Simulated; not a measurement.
# Ta3Ru: a frozen normal mode, part 2 of 2

This session takes Ta3Ru and sets out to freeze in mode 7 at growing amplitude.

DFT PBEsol, scalar-relativistic, plane waves, PAW. The steps go on from the part before.

## (6) x = -0.150 Å

Contents of input.yaml:

```yaml
crystal:
  lattice:
    - [0.0, 3.1961400295, 3.1961400295]
    - [3.1961400295, 0.0, 3.1961400295]
    - [3.1961400295, 3.1961400295, 0.0]
  atoms:
    - { symbol: Ta, position: [0.2586892978, 0.2413107022, 0.2586892978] }
    - { symbol: Ta, position: [0.7586892978, 0.7413107022, 0.7586892978] }
    - { symbol: Ta, position: [0.4957284325, 0.5042715675, 0.4957284325] }
    - { symbol: Ru, position: [-0.0234658054, 0.0234658054, -0.0234658054] }
basis:
  ecutwfc: 420
kpoints:
  mp_grid: { grid: [14, 14, 14] }
hamiltonian:
  xc: pbesol
scf:
  occupations: { method: gaussian, width: 0.15 }
output:
  forces: true
  stress: true
  eigenvalues: true
  write_density: true
  write_potential: true
  elf: true
  volumetric_format: npy
```

On the command line:

```sh
> dft run input.yaml --threads 2 --pin off --max-ram 5120MiB --backend cpu --events-out ev --progress --plain --runs-dir out
```

Standard output, cut to the lines that bear on the results:

```text
[...]
SCF converged after 7 iterations
Free energy (F): -35236.653898 eV
[...]
E sigma→0 (E₀):  -35236.640143 eV
Entropy (-TS):   -0.027509 eV (-6.877 meV/atom)
Fermi energy:    20.425610 eV
[...]
--- Forces (eV/Å), atoms counted from 1 ---
  atom   1  Ta    -0.00000000    -1.23881231     0.00000000
  atom   2  Ta     0.00000000    -1.23881231    -0.00000000
  atom   3  Ta     0.00000000     0.53561094     0.00000000
  atom   4  Ru     0.00000000     1.94193462     0.00000000
[...]
--- Stress (GPa, compression-positive) ---
        2.729848       0.000000       0.000000
        0.000000       1.346537       0.000000
        0.000000       0.000000       2.729848
  P = ⅓ Tr σ = 2.2687 GPa (22.687 kbar)
--- Band table (eV; the first three rows and the last of 244) ---
[...]
```

Wall time 24 s (2 threads of Arm Neoverse V2, shared host); peak memory 0.62 GiB.

Axes a, b and c in the maps are those of this run's conventional cell (a, b, c = 4.520, 4.520, 6.392 Å).

Density in a lattice plane of the grid's cell (edges 4.52 and 6.39 Å, at 0.000 of the third edge), which holds Ta and Ru.

Values in e/Å³, 12 rows by 8 columns:
```
7.89 3.44 0.46 0.40 0.62 0.40 0.47 3.44
1.08 0.60 0.42 2.20 4.06 2.20 0.42 0.60
0.29 0.29 0.41 3.71 3.21 3.71 0.40 0.29
0.44 0.35 0.34 1.63 3.36 1.63 0.34 0.35
3.52 1.81 0.36 0.32 0.39 0.32 0.36 1.81
3.21 3.76 0.42 0.25 0.23 0.25 0.42 3.76
3.89 2.11 0.40 0.39 0.62 0.40 0.40 2.11
0.52 0.38 0.39 2.19 4.07 2.19 0.39 0.38
0.22 0.23 0.39 3.73 3.20 3.73 0.39 0.23
0.33 0.29 0.30 1.58 3.36 1.59 0.30 0.29
3.30 1.28 0.32 0.30 0.39 0.30 0.32 1.29
9.96 5.06 0.45 0.25 0.23 0.25 0.45 5.06
```
Columns run along the first of these edges and rows up along the second, over one cell in 8 and 12 even steps from the bottom left corner. Atoms in the plane (fractional): Ta at (0.50, 0.26), Ta at (0.50, 0.76), Ta at (0.00, 0.50), Ru at (0.00, 0.98).

ELF in the same plane.

Ten even steps from '0' (0.01) to '9' (0.75):
```
4795343222343597
8874432343234478
5444337999733444
2344259737952443
5564269404962465
2344259868952443
2223336888633322
8864432222234468
5895344323443598
0496346545643694
4796343222343697
8874332343233478
3333337999733333
1234259737952432
4554269404962455
4454259868952454
2234325887523432
5543332222233345
8874344323443478
3795345444543597
```
Columns run along the first of these edges and rows up along the second, over one cell in 16 and 20 even steps from the bottom left corner. Atoms in the plane (fractional): Ta at (0.50, 0.26), Ta at (0.50, 0.76), Ta at (0.00, 0.50), Ru at (0.00, 0.98).

Both are smooth fields of the valence electrons: close to the nuclei they are not physical.

Maxima of ELF outside the ion cores: 0.52 between the atoms, 1.7 Å from Ru.

## (7) Point x = 0.075 Å

Contents of input.yaml:

```yaml
crystal:
  lattice:
    - [0.0, 3.1961400295, 3.1961400295]
    - [3.1961400295, 0.0, 3.1961400295]
    - [3.1961400295, 3.1961400295, 0.0]
  atoms:
    - { symbol: Ta, position: [0.2456553511, 0.2543446489, 0.2456553511] }
    - { symbol: Ta, position: [0.7456553511, 0.7543446489, 0.7456553511] }
    - { symbol: Ta, position: [0.5021357837, 0.4978642163, 0.5021357837] }
    - { symbol: Ru, position: [0.0117329027, -0.0117329027, 0.0117329027] }
basis:
  ecutwfc: 420
kpoints:
  mp_grid: { grid: [14, 14, 14] }
hamiltonian:
  xc: pbesol
scf:
  occupations: { method: gaussian, width: 0.15 }
output:
  forces: true
  stress: true
  eigenvalues: true
```

On the command line:

```sh
> dft run input.yaml --threads 2 --pin off --max-ram 5120MiB --backend cpu --events-out ev --progress --plain --runs-dir out
```

Standard output, cut to the lines that bear on the results:

```text
[...]
SCF converged after 7 iterations
Free energy (F): -35236.822293 eV
[...]
E sigma→0 (E₀):  -35236.809107 eV
Entropy (-TS):   -0.026372 eV (-6.593 meV/atom)
Fermi energy:    20.431299 eV
[...]
--- Forces (eV/Å), atoms counted from 1 ---
  atom   1  Ta     0.00000000     0.64469506    -0.00000000
  atom   2  Ta     0.00000000     0.64469506    -0.00000000
  atom   3  Ta     0.00000000    -0.30756306     0.00000000
  atom   4  Ru     0.00000000    -0.98178013     0.00000000
[...]
--- Stress (GPa, compression-positive) ---
        0.776064       0.000000       0.000000
        0.000000       0.422429      -0.000000
        0.000000       0.000000       0.776064
  P = ⅓ Tr σ = 0.6582 GPa (6.582 kbar)
--- Band table (eV; the first three rows and the last of 244) ---
[...]
```

Run time: 22 s. Hardware: 2 threads of Arm Neoverse V2, shared host; peak memory 0.63 GiB.

## (8) At x = 0.263 Å

Contents of input.yaml:

```yaml
crystal:
  lattice:
    - [0.0, 3.1961400295, 3.1961400295]
    - [3.1961400295, 0.0, 3.1961400295]
    - [3.1961400295, 3.1961400295, 0.0]
  atoms:
    - { symbol: Ta, position: [0.2347937288, 0.2652062712, 0.2347937288] }
    - { symbol: Ta, position: [0.7347937288, 0.7652062712, 0.7347937288] }
    - { symbol: Ta, position: [0.5074752431, 0.4925247569, 0.5074752431] }
    - { symbol: Ru, position: [0.0410651595, -0.0410651595, 0.0410651595] }
basis:
  ecutwfc: 420
kpoints:
  mp_grid: { grid: [14, 14, 14] }
hamiltonian:
  xc: pbesol
scf:
  occupations: { method: gaussian, width: 0.15 }
output:
  forces: true
  stress: true
  eigenvalues: true
```

On the command line:

```sh
> dft run input.yaml --threads 2 --pin off --max-ram 5120MiB --backend cpu --events-out ev --progress --plain --runs-dir out
```

Standard output, cut to the lines that bear on the results:

```text
[...]
SCF converged after 6 iterations
Free energy (F): -35236.202549 eV
[...]
E sigma→0 (E₀):  -35236.187958 eV
Entropy (-TS):   -0.029182 eV (-7.295 meV/atom)
Fermi energy:    20.420886 eV
[...]
--- Forces (eV/Å), atoms counted from 1 ---
  atom   1  Ta    -0.00000000     2.06422443     0.00000000
  atom   2  Ta    -0.00000000     2.06422443    -0.00000000
  atom   3  Ta     0.00000000    -0.70216346     0.00000000
  atom   4  Ru     0.00000000    -3.42602180     0.00000000
[...]
--- Stress (GPa, compression-positive) ---
        7.787827       0.000000       0.000000
        0.000000       4.171975      -0.000000
        0.000000       0.000000       7.787827
  P = ⅓ Tr σ = 6.5825 GPa (65.825 kbar)
--- Band table (eV; the first three rows and the last of 244) ---
[...]
```

Wall time 16 s (2 threads of Arm Neoverse V2, shared host); peak memory 0.61 GiB.

## (9) x = 0.188 Å

Contents of input.yaml:

```yaml
crystal:
  lattice:
    - [0.0, 3.1961400295, 3.1961400295]
    - [3.1961400295, 0.0, 3.1961400295]
    - [3.1961400295, 3.1961400295, 0.0]
  atoms:
    - { symbol: Ta, position: [0.2391383777, 0.2608616223, 0.2391383777] }
    - { symbol: Ta, position: [0.7391383777, 0.7608616223, 0.7391383777] }
    - { symbol: Ta, position: [0.5053394593, 0.4946605407, 0.5053394593] }
    - { symbol: Ru, position: [0.0293322568, -0.0293322568, 0.0293322568] }
basis:
  ecutwfc: 420
kpoints:
  mp_grid: { grid: [14, 14, 14] }
hamiltonian:
  xc: pbesol
scf:
  occupations: { method: gaussian, width: 0.15 }
output:
  forces: true
  stress: true
  eigenvalues: true
```

On the command line:

```sh
> dft run input.yaml --threads 2 --pin off --max-ram 5120MiB --backend cpu --events-out ev --progress --plain --runs-dir out
```

Standard output, cut to the lines that bear on the results:

```text
Warning: RAYON_NUM_THREADS=2 ignored (pool sized by the plan → 2); use --threads N
[...]
[... 4 set-up lines as earlier in the session ...]
[...]
Crystal: 4 atoms, lattice volume = 65.299 Å³
Basis set: ecut = 420 eV, 1243 PW (Γ), exchange–correlation on 64×64×64 points (8 copies of the dense FFT grid, shifted against one another)
Bands: 33, of which v1, the nominal top of the filled ones, is band 28 counted from 1 (27 counted from 0)
[... 2 set-up lines as earlier in the session ...]
k-points: 244 of 2744 (time reversal used)
[...]
SCF iter   1: F=—  HF=-35236.543976 eV  |F-HF|=—  |Δ(HF+E_count)|=         —  Δρ=1.10e-2  dr2=1.25e-1  ethr=1.77e-3  ⟨swp⟩=4.5  Hψ=28077  notcnv=0
[...]
SCF iter   7: F=-35236.529954 eV  HF=-35236.529954 eV  |F-HF|=6.66e-9  |Δ(HF+E_count)|=   2.33e-8  Δρ=3.32e-6  dr2=1.04e-8  ethr=1.82e-10  ⟨swp⟩=7.5  Hψ=29214  notcnv=0
[...]
SCF converged after 7 iterations
Free energy (F): -35236.529954 eV
[...]
E sigma→0 (E₀):  -35236.516138 eV
Entropy (-TS):   -0.027632 eV (-6.908 meV/atom)
Fermi energy:    20.421249 eV
[...]
--- Forces (eV/Å), atoms counted from 1 ---
  atom   1  Ta     0.00000000     1.51694707     0.00000000
  atom   2  Ta     0.00000000     1.51694707    -0.00000000
  atom   3  Ta     0.00000000    -0.61476597     0.00000000
  atom   4  Ru     0.00000000    -2.41903777     0.00000000
[...]
--- Stress (GPa, compression-positive) ---
        4.145791       0.000000       0.000000
        0.000000       2.075353       0.000000
        0.000000       0.000000       4.145791
  P = ⅓ Tr σ = 3.4556 GPa (34.556 kbar)
--- Band table (eV; the first three rows and the last of 244) ---
[...]
```

It took 17 s on 2 threads of Arm Neoverse V2, shared host; peak memory 0.61 GiB.

## (10) At x = 0.113 Å

Contents of input.yaml:

```yaml
crystal:
  lattice:
    - [0.0, 3.1961400295, 3.1961400295]
    - [3.1961400295, 0.0, 3.1961400295]
    - [3.1961400295, 3.1961400295, 0.0]
  atoms:
    - { symbol: Ta, position: [0.2434830266, 0.2565169734, 0.2434830266] }
    - { symbol: Ta, position: [0.7434830266, 0.7565169734, 0.7434830266] }
    - { symbol: Ta, position: [0.5032036756, 0.4967963244, 0.5032036756] }
    - { symbol: Ru, position: [0.0175993541, -0.0175993541, 0.0175993541] }
basis:
  ecutwfc: 420
kpoints:
  mp_grid: { grid: [14, 14, 14] }
hamiltonian:
  xc: pbesol
scf:
  occupations: { method: gaussian, width: 0.15 }
output:
  forces: true
  stress: true
  eigenvalues: true
```

On the command line:

```sh
> dft run input.yaml --threads 2 --pin off --max-ram 5120MiB --backend cpu --events-out ev --progress --plain --runs-dir out
```

Standard output, cut to the lines that bear on the results:

```text
Warning: RAYON_NUM_THREADS=2 ignored (pool sized by the plan → 2); use --threads N
[...]
[... 4 set-up lines as earlier in the session ...]
[...]
Crystal: 4 atoms, lattice volume = 65.299 Å³
Basis set: ecut = 420 eV, 1243 PW (Γ), exchange–correlation on 64×64×64 points (8 copies of the dense FFT grid, shifted against one another)
Bands: 33, of which v1, the nominal top of the filled ones, is band 28 counted from 1 (27 counted from 0)
[... 2 set-up lines as earlier in the session ...]
k-points: 244 of 2744 (time reversal used)
[...]
SCF iter   1: F=—  HF=-35236.766400 eV  |F-HF|=—  |Δ(HF+E_count)|=         —  Δρ=1.10e-2  dr2=1.30e-1  ethr=1.77e-3  ⟨swp⟩=4.5  Hψ=28189  notcnv=0
[...]
SCF iter   7: F=-35236.751606 eV  HF=-35236.751606 eV  |F-HF|=5.68e-9  |Δ(HF+E_count)|=   1.63e-8  Δρ=3.08e-6  dr2=8.92e-9  ethr=1.82e-10  ⟨swp⟩=7.6  Hψ=29442  notcnv=0
[...]
SCF converged after 7 iterations
Free energy (F): -35236.751606 eV
[...]
E sigma→0 (E₀):  -35236.738054 eV
Entropy (-TS):   -0.027104 eV (-6.776 meV/atom)
Fermi energy:    20.429258 eV
[...]
--- Forces (eV/Å), atoms counted from 1 ---
  atom   1  Ta     0.00000000     0.95103085     0.00000000
  atom   2  Ta     0.00000000     0.95103085    -0.00000000
  atom   3  Ta     0.00000000    -0.43530907     0.00000000
  atom   4  Ru     0.00000000    -1.46668798     0.00000000
[...]
--- Stress (GPa, compression-positive) ---
        1.597387       0.000000       0.000000
        0.000000       0.803882       0.000000
        0.000000       0.000000       1.597387
  P = ⅓ Tr σ = 1.3329 GPa (13.329 kbar)
--- Band table (eV; the first three rows and the last of 244) ---
[...]
```

Wall time 17 s (2 threads of Arm Neoverse V2, shared host); peak memory 0.62 GiB.

## (11) At x = 0.037 Å

Contents of input.yaml:

```yaml
crystal:
  lattice:
    - [0.0, 3.1961400295, 3.1961400295]
    - [3.1961400295, 0.0, 3.1961400295]
    - [3.1961400295, 3.1961400295, 0.0]
  atoms:
    - { symbol: Ta, position: [0.2478276755, 0.2521723245, 0.2478276755] }
    - { symbol: Ta, position: [0.7478276755, 0.7521723245, 0.7478276755] }
    - { symbol: Ta, position: [0.5010678919, 0.4989321081, 0.5010678919] }
    - { symbol: Ru, position: [0.0058664514, -0.0058664514, 0.0058664514] }
basis:
  ecutwfc: 420
kpoints:
  mp_grid: { grid: [14, 14, 14] }
hamiltonian:
  xc: pbesol
scf:
  occupations: { method: gaussian, width: 0.15 }
output:
  forces: true
  stress: true
  eigenvalues: true
```

On the command line:

```sh
> dft run input.yaml --threads 2 --pin off --max-ram 5120MiB --backend cpu --events-out ev --progress --plain --runs-dir out
```

Standard output, cut to the lines that bear on the results:

```text
Warning: RAYON_NUM_THREADS=2 ignored (pool sized by the plan → 2); use --threads N
[...]
[... 4 set-up lines as earlier in the session ...]
[...]
Crystal: 4 atoms, lattice volume = 65.299 Å³
Basis set: ecut = 420 eV, 1243 PW (Γ), exchange–correlation on 64×64×64 points (8 copies of the dense FFT grid, shifted against one another)
Bands: 33, of which v1, the nominal top of the filled ones, is band 28 counted from 1 (27 counted from 0)
[... 2 set-up lines as earlier in the session ...]
k-points: 244 of 2744 (time reversal used)
[...]
SCF iter   1: F=—  HF=-35236.879740 eV  |F-HF|=—  |Δ(HF+E_count)|=         —  Δρ=1.09e-2  dr2=1.29e-1  ethr=1.77e-3  ⟨swp⟩=4.5  Hψ=28102  notcnv=0
[...]
SCF iter   6: F=-35236.865006 eV  HF=-35236.865006 eV  |F-HF|=5.77e-8  |Δ(HF+E_count)|=   7.85e-8  Δρ=1.14e-5  dr2=9.65e-8  ethr=1.82e-10  ⟨swp⟩=6.8  Hψ=34745  notcnv=0
[...]
SCF converged after 6 iterations
Free energy (F): -35236.865006 eV
[...]
E sigma→0 (E₀):  -35236.852112 eV
Entropy (-TS):   -0.025788 eV (-6.447 meV/atom)
Fermi energy:    20.432165 eV
[...]
--- Forces (eV/Å), atoms counted from 1 ---
  atom   1  Ta     0.00000000     0.32506424     0.00000000
  atom   2  Ta     0.00000000     0.32506424    -0.00000000
  atom   3  Ta     0.00000000    -0.15880141     0.00000000
  atom   4  Ru     0.00000000    -0.49125566     0.00000000
[...]
--- Stress (GPa, compression-positive) ---
        0.280971       0.000000       0.000000
        0.000000       0.192749       0.000000
        0.000000      -0.000000       0.280971
  P = ⅓ Tr σ = 0.2516 GPa (2.516 kbar)
--- Band table (eV; the first three rows and the last of 244) ---
[...]
```

Run time: 17 s. Hardware: 2 threads of Arm Neoverse V2, shared host; peak memory 0.61 GiB.

## (12) The scan collected

All points in order; energies are free energies above the reference cell:

| x (Å) | ΔE (meV/cell) | force along the mode (eV/Å) | pressure (GPa) |
| --- | --- | --- | --- |
| -0.300 | 880.5 | 5.776 | 8.5 |
| -0.150 | 225.4 | 2.957 | 2.3 |
| 0.000 | 0.0 | 0.000 | 0.1 |
| 0.037 | 14.3 | -0.761 | 0.3 |
| 0.075 | 57.0 | -1.515 | 0.7 |
| 0.113 | 127.7 | -2.250 | 1.3 |
| 0.188 | 349.3 | -3.654 | 3.5 |
| 0.225 | 499.6 | -4.364 | 4.9 |
| 0.263 | 676.7 | -5.083 | 6.6 |

Not run, since symmetry makes them alike: 0.300 repeats -0.300, -0.225 repeats 0.225, 0.150 repeats -0.150, -0.075 repeats 0.075. Energy, pressure and gap are the same there.

## (13) What came out

What follows sums up all 2 parts.

```
                                          quantity     value
                   harmonic wavenumber of the mode  188 cm⁻¹
the same from the force at an amplitude of 0.037 Å  188 cm⁻¹
```

What this shows: The force at the smallest amplitude gives 188 cm⁻¹ against 188 cm⁻¹ from the phonon run, so the curve is close to a parabola there. The undisturbed cell stays the lowest of the sampled points. Spin-orbit coupling is left out for Ta.
